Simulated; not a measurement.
# FeO (R-3m): Heisenberg exchange couplings in Python

Wanted for FeO (R-3m): the Heisenberg exchange couplings.

All numbers are computed with an electronic-structure code through its Python package. Level of theory: DFT PBE, plane waves, PAW.

## (1) The system

It takes space group R-3m (No. 166, trigonal). The conventional cell has a = 3.038 Å, b = 3.038 Å, c = 7.559 Å, α = 90.00°, β = 90.00°, γ = 120.00°. Fe (site symmetry -3m) is surrounded by 6 O at 2.16 Å. Around O (site symmetry -3m) lie 6 Fe at 2.16 Å.

feo.cif, read by the script:

```cif
data_FeO
_cell_length_a 3.069858
_cell_length_b 3.069858
_cell_length_c 3.069858
_cell_angle_alpha 59.30691
_cell_angle_beta 59.30691
_cell_angle_gamma 59.30691
_symmetry_space_group_name_H-M 'P 1'
_symmetry_Int_Tables_number 1
loop_
_symmetry_equiv_pos_as_xyz
'x, y, z'
loop_
_atom_site_label
_atom_site_type_symbol
_atom_site_fract_x
_atom_site_fract_y
_atom_site_fract_z
Fe1 Fe    0.000000    0.000000    0.000000
O2 O    0.500000    0.500000    0.500000
```

## (2) The script

The input, jij.py:

```python
"""Pair couplings between the moments of FeO."""

from dataclasses import dataclass
import logging
import sys
import warnings

import dft as az
from ase.io import read
import numpy as np

logging.basicConfig(stream=sys.stdout, format="%(name)s: %(message)s")
logger = logging.getLogger("calc")
logger.setLevel(logging.INFO)


@dataclass(frozen=True)
class Settings:
    ecut: int = 420
    smearing: str = "methfessel_paxton"


cfg = Settings()

warnings.simplefilter("ignore", az.DeckWarning)

atoms = read("feo.cif")
feo = az.Crystal.from_ase(atoms).moments(Fe=2.4)

setup = feo.calculation()
setup = setup.functional(az.Functional.PBE).basis(cfg.ecut)
setup = setup.kpoints(8)
setup = setup.occupations(cfg.smearing)
setup = setup.spin(az.SpinTreatment.COLLINEAR)
setup = setup.eigenstates(nscf_kmesh=(8, 8, 8))
setup = setup.exchange_couplings(magnetic=["Fe"])
couplings = setup.run(threads=1, backend="cpu").exchange_couplings().to_plain()
for atom in couplings["atoms"]:
    print(atom["site"]["symbol"], atom["role"], "moment", round(atom["moment_mub"], 3), "muB")
shells = {}
for pair in couplings["pairs"]:
    key = (pair["site"], pair["partner"], round(float(np.linalg.norm(pair["displacement_ang"])), 2))
    shells.setdefault(key, []).append(1000 * pair["coupling_ev"])
logger.info("site partner distance (A)  count  mean J (meV)")
for (i, j, d), values in sorted(shells.items(), key=lambda item: item[0][2])[:10]:
    logger.info(f"{i:4d} {j:7d} {d:12.2f} {len(values):6d} {np.mean(values):13.3f}")
print("mean-field order:", couplings["mean_field_order"])
```

## (3) The input behind the calls

The engine receives this input:

```yaml
crystal:
  lattice:
    - [3.069858, 0.0, 0.0]
    - [1.566975904854768, 2.639813374799169, 0.0]
    - [1.566975904854768, 0.8921009543371188, 2.4845060959956173]
  atoms:
    - { symbol: Fe, position: [0.0, 0.0, 0.0] }
    - { symbol: O, position: [0.5000000000000001, 0.5, 0.5] }
basis:
  ecutwfc: 420.0
kpoints:
  mp_grid:
    grid: [8, 8, 8]
hamiltonian:
  xc: pbe
magnetization:
  spin_polarized: true
  per_species:
    Fe: 2.4
scf:
  occupations:
    method: methfessel_paxton
output:
  eigenstates:
    nscf_kmesh:
      grid: [8, 8, 8]
    exchange_couplings:
      magnetic:
        - { species: Fe }
```

## (4) The run

Run with:

```
$ python jij.py
```

The program printed:

```text
Fe magnetic moment 3.901 muB
O relaxed moment 0.096 muB
calc: site partner distance (A)  count  mean J (meV)
calc:    0       0         3.04      6         8.813
calc:    0       0         3.07      6         7.748
calc:    0       0         4.32      6       -17.931
calc:    0       0         5.26      6         0.096
calc:    0       0         5.28     12         0.128
calc:    0       0         5.34      6         0.139
calc:    0       0         6.08      6         0.383
calc:    0       0         6.14      6         0.378
calc:    0       0         6.81     12         0.074
calc:    0       0         6.85     12        -0.043
mean-field order: {'temperature_k': 1006.7130761492109, 'q_frac': [-0.5, -0.5, -0.5]}
```

Wall time 28 s (1 thread of Intel Xeon 6975P-C (Granite Rapids), shared host); peak memory 0.93 GiB.

## (5) What the engine kept of the run

From the engine's report, whether the script printed it or not:

| item | value |
| --- | --- |
| SCF cycles in all | 13 |
| k-points solved | 65 |
| plane waves | 399 |
| bands | 17 |
| valence electrons | 22 |
| free energy (eV) | -5047.11308 |
| Fermi level (eV) | 14.537 |

## (6) What came out

| quantity | value |
| --- | --- |
| free energy | -5047.1131 eV (-2523.5565 eV/atom) |
| gap on the mesh | none |
| moment, net / absolute | 4.00 / 4.01 μB per cell |

**Reading.** Filled and empty levels meet on the mesh: no gap at this level. What to keep in mind:
- The mesh is modest for a metal, so energies can be off by several to tens of meV an atom and pressures by half a GPa or more; differences at equal mesh fare better.
- Within a few hundredths of an angstrom the cell has the higher group Fm-3m; the lower one is a small distortion.
- With one magnetic atom the cell can hold only ferromagnetic order.
- Without a Hubbard U or exact exchange, semilocal functionals often make such 3d compounds metallic or too weakly gapped.
- Couplings oscillate with the k-mesh and hold for small turns from this magnetic state; mean-field temperatures overestimate ordering, and where the couplings favour a wavevector other than zero the state started from isn't the stable order.
